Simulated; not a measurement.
# LuNb3Si3: one candidate of a structure search, part 3 of 3

Where does this trial cell of LuNb3Si3 go when cell and atoms are let free?

DFT PBE, scalar-relativistic, plane waves, PAW.

## 5. Full relaxation

The end of the coarse run is made exact in the group found at a tolerance of 0.06 Å and reduced to its primitive cell.

File input.yaml:

```yaml
crystal:
  lattice:
    - [5.3024075108, 0.0, 0.0]
    - [0.0, 5.3024075108, 0.0]
    - [0.0, 0.0, 5.3024075108]
  atoms:
    - { symbol: Lu, position: [0.5, 0.5, 0.5] }
    - { symbol: Nb, position: [0.5, 0.0, 0.5] }
    - { symbol: Nb, position: [0.5, 0.5, 0.0] }
    - { symbol: Nb, position: [0.0, 0.5, 0.5] }
    - { symbol: Si, position: [0.0, 0.5, 0.0] }
    - { symbol: Si, position: [0.0, 0.0, 0.5] }
    - { symbol: Si, position: [0.5, 0.0, 0.0] }
basis:
  ecutwfc: 420
kpoints:
  mp_grid: { grid: [8, 8, 8] }
hamiltonian:
  xc: pbe
scf:
  occupations: { method: gaussian, width: 0.1 }
output:
  forces: true
  stress: true
  eigenvalues: true
  write_density: true
  write_potential: true
  elf: true
  volumetric_format: npy
relax:
  adjacent_minimum: "off"
  f_tol: 0.01
  max_steps: 80
  cell: { stress_tol: 0.05 }
```

Command:

```sh
dft run input.yaml --threads 1 --pin off --max-ram 2560MiB --backend cpu --events-out ev --progress --plain --runs-dir out
```

Log:

```text
Warning: RAYON_NUM_THREADS=1 ignored (pool sized by the plan → 1); use --threads N
Engine: dft, aarch64-unknown-linux-gnu
Pseudopotentials: kind: paw
Pseudopotential: Lu, paw, valence charge 25, recommended cutoff 420 eV (normal), Lu.paw
Pseudopotential: Nb, paw, valence charge 13, recommended cutoff 420 eV (normal), Nb.paw
Pseudopotential: Si, paw, valence charge 4, recommended cutoff 420 eV (normal), Si.paw
Functional definition: PBE
  parameter kappa = 0.804
  parameter beta = 0.06672455060314922
  exchange = pbe_x(kappa = kappa, mu = beta*pi^2/3)
  correlation = pbe_c(beta = beta)
Crystal: 7 atoms, lattice volume = 149.080 Å³
Basis set: ecut = 420 eV, 2945 PW (Γ), exchange–correlation on 72×72×72 points (8 copies of the dense FFT grid, shifted against one another)
Bands: 46, of which v1, the nominal top of the filled ones, is band 38 counted from 1 (37 counted from 0)
Symmetry: 48 space group operations
Space group: Pm-3m (ITA 221), of the structure as read, at distance tolerance 5.3e-5 Å
k-points: 35 of 512
Non-local potential: Lu, projectors of the file, l = 0: 3, l = 1: 2, l = 2: 2, l = 3: 3
Non-local potential: Nb, projectors of the file, l = 0: 3, l = 1: 2, l = 2: 2, l = 3: 1
Non-local potential: Si, projectors of the file, l = 0: 2, l = 1: 2, l = 2: 2
PAW form: soft (Blöchl's): semilocal exchange-correlation on the pseudo side does not see the compensation charge
PAW one-centre angular grid: Lu, 590 points (default); XC on 64 Gauss nodes
PAW one-centre angular grid: Nb, 590 points (default); XC on 64 Gauss nodes
PAW one-centre angular grid: Si, 110 points (default); XC on 64 Gauss nodes
Initial density: superposition of atomic densities (neutral atoms: chi_scale 0, normalization atom), corrected by the library's trained network
Initial wavefunctions: pseudopotential atomic-orbital guess
Functional: x = pbe(κ = 0.804, μ = 0.2195149727645171), c = pbe(β = 0.06672455060314922)
SCF iter   1: F=—  HF=-30291.302414 eV  |F-HF|=—  |Δ(HF+E_count)|=         —  Δρ=5.98e-3  dr2=7.57e-2  ethr=1.77e-3  ⟨swp⟩=7.4  Hψ=7366  notcnv=0
preconditioner: auto → Kerker (q_TF=auto, 2.439 Å⁻¹)  [metal: Δε(μ)=0.020 eV  Ē_g=4.634 eV  σ=0.100 eV  W_gap=0.11  n_scr=32 (ndim 8)  ℏωp=20.2 eV  f_vac=0.009  D(μ)=9.83/eV (n_scr^D=92)]
SCF iter   2: F=—  HF=-30291.296388 eV  |F-HF|=—  |Δ(HF+E_count)|=   6.03e-3  Δρ=3.28e-3  dr2=1.92e-2  ethr=9.96e-5  ⟨swp⟩=2.1  Hψ=3036  notcnv=0  defer=2
SCF iter   3: F=—  HF=-30291.298291 eV  |F-HF|=—  |Δ(HF+E_count)|=   1.90e-3  Δρ=1.43e-3  dr2=2.96e-3  ethr=2.52e-5  ⟨swp⟩=2.7  Hψ=3068  notcnv=0  defer=2
SCF iter   4: F=—  HF=-30291.296496 eV  |F-HF|=—  |Δ(HF+E_count)|=   1.80e-3  Δρ=6.36e-4  dr2=7.02e-4  ethr=3.90e-6  ⟨swp⟩=3.0  Hψ=3251  notcnv=0  defer=6
SCF iter   5: F=—  HF=-30291.296703 eV  |F-HF|=—  |Δ(HF+E_count)|=   2.07e-4  Δρ=2.20e-4  dr2=1.11e-4  ethr=9.24e-7  ⟨swp⟩=2.0  Hψ=3222  notcnv=0  defer=18
SCF iter   6: F=—  HF=-30291.296697 eV  |F-HF|=—  |Δ(HF+E_count)|=   6.11e-6  Δρ=4.98e-5  dr2=5.39e-6  ethr=1.46e-7  ⟨swp⟩=2.3  Hψ=2809  notcnv=0  defer=20
SCF iter   7: F=—  HF=-30291.296922 eV  |F-HF|=—  |Δ(HF+E_count)|=   2.25e-4  Δρ=2.05e-5  dr2=8.34e-7  ethr=7.09e-9  ⟨swp⟩=2.5  Hψ=2939  notcnv=0  defer=20
SCF iter   8: F=—  HF=-30291.296924 eV  |F-HF|=—  |Δ(HF+E_count)|=   1.29e-6  Δρ=6.19e-6  dr2=6.57e-8  ethr=1.32e-10  ⟨swp⟩=16.2  Hψ=17411  notcnv=0
SCF iter   9: F=-30291.296924 eV  HF=-30291.296924 eV  |F-HF|=5.91e-9  |Δ(HF+E_count)|=   6.51e-9  Δρ=2.02e-6  dr2=8.71e-9  ethr=8.65e-11  ⟨swp⟩=10.5  Hψ=12941  notcnv=0
SCF 1 converged in 9 iterations: F = -30291.296924 eV  dr2 = 8.71e-9
relax step   1: F+E_penalty+E_count = -30291.29692365 eV  Δ(F+E_penalty+E_count) = +0.000e0 eV  max|allowed force component| = 1.623e-28 eV/Å  Δτ_max = 0.0000 Å  P = +1.227 GPa  Ω = 149.080 Å³  (9 SCF iters, dr2 threshold 1.00e-7 eV, accepted)
Crystal: 7 atoms, lattice volume = 152.575 Å³
Initial density: handed on by an earlier stage of this run
Initial wavefunctions: those handed on with the density
iter 1 solved again at ethr=1.69e-5 eV; its pass at ethr=3.10e-3 eV (dr2=1.28e-2 eV) is discarded
SCF iter   1: F=—  HF=-30291.302250 eV  |F-HF|=—  |Δ(HF+E_count)|=         —  Δρ=1.45e-3  dr2=1.25e-2  ethr=1.69e-5  ⟨swp⟩=2.0  Hψ=9271  notcnv=0
preconditioner: auto → LDOS  [metal: Δε(μ)=0.020 eV  Ē_g=4.642 eV  σ=0.100 eV  W_gap=0.11  n_scr=32 (ndim 8)  ℏωp=19.9 eV  f_vac=0.016  D(μ)=9.70/eV (n_scr^D=92)  β→1.0]
SCF iter   2: F=—  HF=-30291.301794 eV  |F-HF|=—  |Δ(HF+E_count)|=   4.56e-4  Δρ=1.68e-3  dr2=3.74e-3  ethr=1.64e-5  ⟨swp⟩=2.9  Hψ=3100  notcnv=0
SCF iter   3: F=—  HF=-30291.300057 eV  |F-HF|=—  |Δ(HF+E_count)|=   1.74e-3  Δρ=5.19e-4  dr2=3.14e-4  ethr=4.92e-6  ⟨swp⟩=3.0  Hψ=3383  notcnv=0
SCF iter   4: F=—  HF=-30291.299888 eV  |F-HF|=—  |Δ(HF+E_count)|=   1.69e-4  Δρ=2.28e-4  dr2=1.68e-4  ethr=4.13e-7  ⟨swp⟩=3.0  Hψ=3750  notcnv=0
SCF iter   5: F=—  HF=-30291.300144 eV  |F-HF|=—  |Δ(HF+E_count)|=   2.56e-4  Δρ=1.12e-4  dr2=2.41e-5  ethr=2.22e-7  ⟨swp⟩=2.0  Hψ=2222  notcnv=0
SCF iter   6: F=—  HF=-30291.300141 eV  |F-HF|=—  |Δ(HF+E_count)|=   3.00e-6  Δρ=2.79e-5  dr2=1.76e-6  ethr=3.18e-8  ⟨swp⟩=2.0  Hψ=2509  notcnv=0
SCF iter   7: F=-30291.300141 eV  HF=-30291.300141 eV  |F-HF|=6.55e-8  |Δ(HF+E_count)|=   2.04e-7  Δρ=5.91e-6  dr2=9.06e-8  ethr=9.21e-10  ⟨swp⟩=17.5  Hψ=19780  notcnv=0
SCF 2 converged in 7 iterations: F = -30291.300141 eV  dr2 = 9.06e-8
relax step   2: F+E_penalty+E_count = -30291.30014054 eV  Δ(F+E_penalty+E_count) = -3.217e-3 eV  max|allowed force component| = 4.596e-29 eV/Å  Δτ_max = 0.0000 Å  P = -0.839 GPa  Ω = 152.575 Å³  energy of the carried Pulay correction = -5.950e-4 eV  (7 SCF iters, dr2 threshold 7.00e-7 eV, accepted)
Crystal: 7 atoms, lattice volume = 151.137 Å³
iter 1 solved again at ethr=2.85e-6 eV; its pass at ethr=3.10e-3 eV (dr2=2.17e-3 eV) is discarded
SCF iter   1: F=—  HF=-30291.304402 eV  |F-HF|=—  |Δ(HF+E_count)|=         —  Δρ=5.80e-4  dr2=2.04e-3  ethr=2.85e-6  ⟨swp⟩=2.5  Hψ=7810  notcnv=0
preconditioner: auto → LDOS  [metal: Δε(μ)=0.008 eV  Ē_g=4.676 eV  σ=0.100 eV  W_gap=0.05  n_scr=32 (ndim 8)  ℏωp=20.0 eV  f_vac=0.013  D(μ)=9.70/eV (n_scr^D=92)  β→1.0]
SCF iter   2: F=—  HF=-30291.304188 eV  |F-HF|=—  |Δ(HF+E_count)|=   2.13e-4  Δρ=5.56e-4  dr2=4.25e-4  ethr=2.69e-6  ⟨swp⟩=2.0  Hψ=2897  notcnv=0
SCF iter   3: F=—  HF=-30291.304373 eV  |F-HF|=—  |Δ(HF+E_count)|=   1.84e-4  Δρ=3.55e-4  dr2=1.06e-4  ethr=5.59e-7  ⟨swp⟩=3.0  Hψ=3480  notcnv=0
SCF iter   4: F=—  HF=-30291.304260 eV  |F-HF|=—  |Δ(HF+E_count)|=   1.13e-4  Δρ=1.05e-4  dr2=2.18e-5  ethr=1.40e-7  ⟨swp⟩=3.0  Hψ=3331  notcnv=0
SCF iter   5: F=—  HF=-30291.304252 eV  |F-HF|=—  |Δ(HF+E_count)|=   7.15e-6  Δρ=4.33e-5  dr2=2.65e-6  ethr=2.87e-8  ⟨swp⟩=2.0  Hψ=2941  notcnv=0
SCF iter   6: F=-30291.304252 eV  HF=-30291.304252 eV  |F-HF|=2.55e-7  |Δ(HF+E_count)|=   3.90e-7  Δρ=1.21e-5  dr2=3.58e-7  ethr=9.21e-10  ⟨swp⟩=15.9  Hψ=19256  notcnv=0
SCF 3 converged in 6 iterations: F = -30291.304252 eV  dr2 = 3.58e-7
relax step   3: F+E_penalty+E_count = -30291.30425185 eV  Δ(F+E_penalty+E_count) = -4.111e-3 eV  max|allowed force component| = 2.022e-29 eV/Å  Δτ_max = 0.0000 Å  P = -0.016 GPa  Ω = 151.137 Å³  energy of the carried Pulay correction = -3.518e-4 eV  (6 SCF iters, dr2 threshold 7.00e-7 eV, accepted)
Initial wavefunctions: pseudopotential atomic-orbital guess (no wavefunctions were taken with the density)
iter 1 solved again at ethr=1.57e-7 eV; its pass at ethr=3.10e-3 eV (dr2=1.20e-4 eV) is discarded
SCF iter   1: F=—  HF=-30291.304375 eV  |F-HF|=—  |Δ(HF+E_count)|=         —  Δρ=2.08e-5  dr2=4.29e-7  ethr=1.57e-7  ⟨swp⟩=4.5  Hψ=13095  notcnv=0
preconditioner: auto → LDOS  [metal: Δε(μ)=0.018 eV  Ē_g=4.673 eV  σ=0.100 eV  W_gap=0.10  n_scr=32 (ndim 8)  ℏωp=20.0 eV  f_vac=0.014  D(μ)=9.70/eV (n_scr^D=92)  β→1.0]
SCF iter   2: F=—  HF=-30291.304627 eV  |F-HF|=—  |Δ(HF+E_count)|=   2.51e-4  Δρ=1.39e-5  dr2=3.21e-7  ethr=5.64e-10  ⟨swp⟩=3.2  Hψ=4199  notcnv=0
SCF iter   3: F=—  HF=-30291.304627 eV  |F-HF|=—  |Δ(HF+E_count)|=   1.07e-7  Δρ=9.25e-6  dr2=8.24e-8  ethr=4.22e-10  ⟨swp⟩=3.0  Hψ=3149  notcnv=0
SCF iter   4: F=—  HF=-30291.304627 eV  |F-HF|=—  |Δ(HF+E_count)|=   5.50e-8  Δρ=2.72e-6  dr2=1.44e-8  ethr=1.08e-10  ⟨swp⟩=3.0  Hψ=3207  notcnv=0
SCF iter   5: F=—  HF=-30291.304627 eV  |F-HF|=—  |Δ(HF+E_count)|=   2.81e-9  Δρ=9.01e-7  dr2=8.26e-10  ethr=1.89e-11  ⟨swp⟩=2.0  Hψ=2606  notcnv=0
SCF iter   6: F=—  HF=-30291.304627 eV  |F-HF|=—  |Δ(HF+E_count)|=  9.09e-11  Δρ=2.36e-7  dr2=8.04e-11  ethr=1.09e-12  ⟨swp⟩=2.1  Hψ=3055  notcnv=0
SCF iter   7: F=-30291.304627 eV  HF=-30291.304627 eV  |F-HF|=7.28e-12  |Δ(HF+E_count)|=  3.64e-12  Δρ=5.29e-8  dr2=3.54e-12  ethr=1.00e-12  ⟨swp⟩=8.9  Hψ=10590  notcnv=0
SCF 4 converged in 7 iterations: F = -30291.304627 eV  dr2 = 3.54e-12
relax step   4: F+E_penalty+E_count = -30291.30462664 eV  Δ(F+E_penalty+E_count) = -3.748e-4 eV  max|allowed force component| = 1.628e-29 eV/Å  Δτ_max = 0.0000 Å  P = -0.015 GPa  Ω = 151.137 Å³  stress off target by 1.53e-2 GPa  SCF on the basis re-selected at this cell (its energy is not comparable with the rows above)  (7 SCF iters)
basis re-selected at this cell: Δ(F+E_penalty+E_count) = -3.748e-4 eV, ΔP = +0.001 GPa vs the last step (what re-selecting the basis moved, of the pressure what is left beyond the Pulay correction that the steps carried, after the strain that the cell walked since its last selection, with what the two solves' SCF thresholds leave and, on support functions, any second-order correction that the steps lacked; it is no measure of the basis error at this ecutwfc). This SCF's stress stands 1.53e-2 GPa from its target on what of the cell is left free (relax.cell.stress_tol is 5.00e-2 GPa) and its largest allowed force component is 1.63e-29 eV/Å (relax.f_tol is 1.00e-2 eV/Å): within both
SCF converged after 7 iterations
Free energy (F): -30291.304627 eV
Harris-Foulkes:  -30291.304627 eV  (|F-HF|=7.28e-12)
Internal energy: -30291.256100 eV  (E = F + TS)
E sigma→0 (E₀):  -30291.280363 eV
Entropy (-TS):   -0.048527 eV (-6.932 meV/atom)
Fermi energy:    11.272754 eV
--- Per-component energies (eV) ---
  E_band       = -448.144957
  E_kinetic    = 1725.762462
  E_local      = -12721.804889  (includes V_loc(G=0)·N_el)
  E_nonlocal   = 1017.052488
  E_hartree    = 5274.013404
  E_xc         = -908.244614
  E_vxc        = -1034.583030  (∫ρ·V_xc dr)
  E_paw        = -18134.337689  (= ΣΔE_a)
  E_vpaw       = 17.401361  (= ΣTr[D̂ρ^β])
  E_aug_tail   = 0.000070  (compensation charges beyond the density's cutoff)
  E_ewald      = -6543.697332
  E_smearing   = -0.048527  (= −TS)
  E_closure    = 0.000000  (closes the sum)
  Σ components = -30291.304627   (vs F -30291.304627, Δ=0.00e0)
--- Forces (eV/Å), atoms counted from 1 ---
  atom   1  Lu     0.00000000     0.00000000     0.00000000
  atom   2  Nb    -0.00000000     0.00000000     0.00000000
  atom   3  Nb     0.00000000    -0.00000000     0.00000000
  atom   4  Nb     0.00000000    -0.00000000     0.00000000
  atom   5  Si    -0.00000000    -0.00000000     0.00000000
  atom   6  Si     0.00000000     0.00000000     0.00000000
  atom   7  Si     0.00000000     0.00000000     0.00000000
  max |Σ_I F_I| component: 2.72e-29 eV/Å
--- Stress (GPa, compression-positive) ---
       -0.015324       0.000000      -0.000000
        0.000000      -0.015324      -0.000000
       -0.000000      -0.000000      -0.015324
  P = ⅓ Tr σ = -0.0153 GPa (-0.153 kbar)
--- Band table (eV; the first three rows and the last of 35) ---
  k-point 0: bands = ["-44.0643", "-43.5304", "-43.5304", "-43.4649", "-19.8464", "-19.8464", "-19.8464", "-19.6706", "-19.6706", "-19.6706", "-19.6565", "-19.6565", "-19.6565", "-14.6355", "-14.6355", "-14.6355", "2.1677", "4.0696", "4.0696", "7.0337", "7.0337", "7.0337", "7.0361", "7.0361", "7.0361", "7.0536", "8.2577", "8.5125", "8.5125", "8.5125", "9.0318", "9.0318", "9.0318", "9.7552", "9.7552", "11.4117", "11.4117", "11.4117", "11.5761", "11.5761", "11.5761", "11.9892", "12.9233", "12.9233", "13.2185", "13.2185"]
  k-point 1: bands = ["-44.0613", "-43.5308", "-43.5303", "-43.4679", "-19.8445", "-19.8445", "-19.8257", "-19.6711", "-19.6711", "-19.6710", "-19.6577", "-19.6577", "-19.6572", "-14.6728", "-14.6362", "-14.6362", "2.2482", "4.0218", "4.1422", "7.0202", "7.0298", "7.0298", "7.0350", "7.0350", "7.0370", "7.0529", "8.2007", "8.4414", "8.4414", "8.5347", "8.9893", "9.1700", "9.1700", "9.7614", "9.9258", "10.7782", "11.2971", "11.2971", "11.3605", "11.5674", "11.5674", "12.4051", "12.4331", "13.0070", "13.0706", "13.0706"]
  k-point 2: bands = ["-44.0539", "-43.5320", "-43.5303", "-43.4751", "-19.8397", "-19.8397", "-19.7741", "-19.6729", "-19.6729", "-19.6719", "-19.6604", "-19.6604", "-19.6594", "-14.7636", "-14.6380", "-14.6380", "2.4780", "3.8668", "4.3349", "6.9978", "7.0186", "7.0186", "7.0352", "7.0352", "7.0403", "7.0515", "7.9639", "8.3287", "8.3287", "8.5911", "8.9910", "9.4660", "9.4660", "9.7495", "9.8141", "10.4561", "11.0464", "11.0464", "11.2358", "11.5614", "11.5614", "11.9515", "12.5732", "13.0482", "13.0482", "13.1352"]
  k-point 34: bands = ["-43.9951", "-43.5343", "-43.5343", "-43.5343", "-19.7219", "-19.7219", "-19.7219", "-19.7127", "-19.6490", "-19.6490", "-19.6371", "-19.6371", "-19.6371", "-14.9059", "-14.9059", "-14.9059", "4.5210", "4.5210", "4.5210", "6.8607", "6.8607", "6.8607", "6.9358", "6.9742", "6.9742", "6.9742", "7.2736", "7.2736", "7.2736", "7.3285", "8.6981", "8.6981", "8.6981", "10.3561", "11.2304", "11.2304", "11.2304", "11.4555", "11.4555", "12.6905", "12.6905", "12.6905", "13.5143", "13.5143", "13.5143", "13.8233"]
--- Relaxed structure (3 steps of the walk, 3 accepted, 1 SCFs on fresh bases) ---
  F+E_penalty+E_count = -30291.30462664 eV   max|allowed force component| = 1.628e-29 eV/Å   (the final SCF, on the basis selected at the relaxed cell)
  cell:  # Å, volume = 151.1368 Å³
    - [5.326681191235408, 1.2839532962581572e-34, 0.0]
    - [1.2839532962581572e-34, 5.326681191235408, -1.2839532962581572e-34]
    - [1.2839532962581572e-34, -1.2839532962581572e-34, 5.326681191235408]
  atoms:
    - { symbol: Lu, position: [0.5, 0.5, 0.5] }
    - { symbol: Nb, position: [0.5, -4.404448965760929e-47, 0.5] }
    - { symbol: Nb, position: [0.5, 0.5, 2.045199556162548e-47] }
    - { symbol: Nb, position: [2.3595166860693903e-47, 0.5, 0.5] }
    - { symbol: Si, position: [-1.7382432202672998e-45, 0.5, -3.460695746627375e-47] }
    - { symbol: Si, position: [-1.804313963900779e-45, 5.505895302789923e-48, 0.5] }
    - { symbol: Si, position: [0.5, -1.156211285938783e-46, 2.0449920063397847e-47] }
```

Wall time 2.9 min (1 thread of Arm Neoverse N1, shared host); peak memory 0.52 GiB.

Step by step:

```csv
step,E - E(step 1) (eV/cell),largest force component (eV/Å),pressure (GPa),volume (Å³)
1,0.0000,0.0000,1.23,149.08
2,-0.0032,0.0000,-0.84,152.58
3,-0.0073,0.0000,-0.02,151.14
4,-0.0077,0.0000,-0.02,151.14
```

Step 1 is the start. Step 4 repeats the geometry before it on a plane-wave basis chosen anew for that cell, so its energy need not be comparable with the rows above.

|  | before | after | change |
| --- | --- | --- | --- |
| a (Å) | 5.302 | 5.327 | +0.5 % |
| b (Å) | 5.302 | 5.327 | +0.5 % |
| c (Å) | 5.302 | 5.327 | +0.5 % |
| volume (Å³/atom) | 21.30 | 21.59 | +1.4 % |
| shortest distance (Å) | 2.651 | 2.663 | +0.5 % |
| space group (0.01 Å) | Pm-3m | Pm-3m | same |

Forces and stress were held to the start's 48 operations: a distortion of lower symmetry was not tested.

Density in a lattice plane of the grid's cell (edges 5.33 and 5.33 Å, at 0.500 of the third edge), which holds Lu and Nb and Si.

Ten even steps from '0' (0.05 e/Å³) to '9' (39.53 e/Å³):
```
000000000001110000000000
000000000000000000000000
000000000000000000000000
000000000000000000000000
000000000000000000000000
000000000000000000000000
000000000000000000000000
100000000001210000000000
111000000025652000000011
111000000137973100000011
111000000025652000000011
100000000001210000000000
000000000000000000000000
000000000000000000000000
000000000000000000000000
000000000000000000000000
000000000000000000000000
000000000000000000000000
000000000001110000000000
000000000011111000000000
```
Columns run along the first of these edges and rows up along the second, over one cell in 24 and 20 even steps from the bottom left corner. Atoms in the plane (fractional): Lu at (0.50, 0.50), Nb at (0.50, 0.00), Nb at (0.00, 0.50), Si at (1.00, 1.00).

ELF in the same plane.

Ten even steps from ' ' (0.14) to '@' (0.86):
```
==--++%%@@##--..--##%%**==**%%##--..--##@@%%++--
++**##@@@@##--  ..==##%%%%%%##==..  --##@@@@##**
%%@@@@@@%%##--..  ..==##%%##==..  ..--##%%@@@@@@
%%%%######**==::....::======::....::==**######%%
--------======--........::........--======------
::..    ..::::..      ......      ..::::..    ..
**++--..  ....    ..--++**++--..    ....  ..--++
%%%%##++::....  ..++%%@@@@@@%%++..  ....::++##%%
==**%%##++--....--%%@@@@@@@@@@%%--....--++##%%**
  --##%%**==::..==%%@@@@@@@@@@%%==..::==**%%##--
==**%%##++--....--%%@@@@@@@@@@%%--....--++##%%**
%%%%##++::....  ..++%%@@@@@@%%++..  ....::++##%%
**++--..  ....    ..--++**++--..    ....  ..--++
::..    ..::::..      ......      ..::::..    ..
--------======--........::........--======------
%%%%######**==::....::======::....::==**######%%
%%@@@@@@%%##--..  ..==##%%##==..  ..--##%%@@@@@@
++**##@@@@##--  ..==##%%%%%%##==..  --##@@@@##**
==--++%%@@##--..--##%%**==**%%##--..--##@@%%++--
**====##%%##--..++%%%%--  --%%%%++..--##%%##====
```
Columns run along the first of these edges and rows up along the second, over one cell in 24 and 20 even steps from the bottom left corner. Atoms in the plane (fractional): Lu at (0.50, 0.50), Nb at (0.50, 0.00), Nb at (0.00, 0.50), Si at (1.00, 1.00).

Both are smooth fields of the valence electrons: close to the nuclei they are not physical.

Maxima of ELF outside the ion cores: 0.83 beside Si, off the lines to its neighbours, 1.0 Å from Si.

## 6. What came out

The summary covers parts 1 to 3. Changes of volume or cell count from the first structure of part 1.

| quantity | value |
| --- | --- |
| symmetry at the end (tolerance 0.05 Å) | space group Pm-3m (No. 221) |
| conventional cell | a = 5.327 Å, b = 5.327 Å, c = 5.327 Å, α = 90.00°, β = 90.00°, γ = 90.00° |
| volume | 21.59 Å³/atom |
| energy over the elements | +0.78 eV/atom |
| gap on the mesh | none (metal) |

**Reading.** The space group Pm-3m (No. 221) is kept, and the volume per atom grows by 47.4 % from the first guess. The formation energy is positive, so the separate elements lie lower. No finished test with a distortion of lower symmetry is shown, so the end may be a saddle point. The runs treat Lu without spin-orbit coupling. Other magnetic orders were not searched.
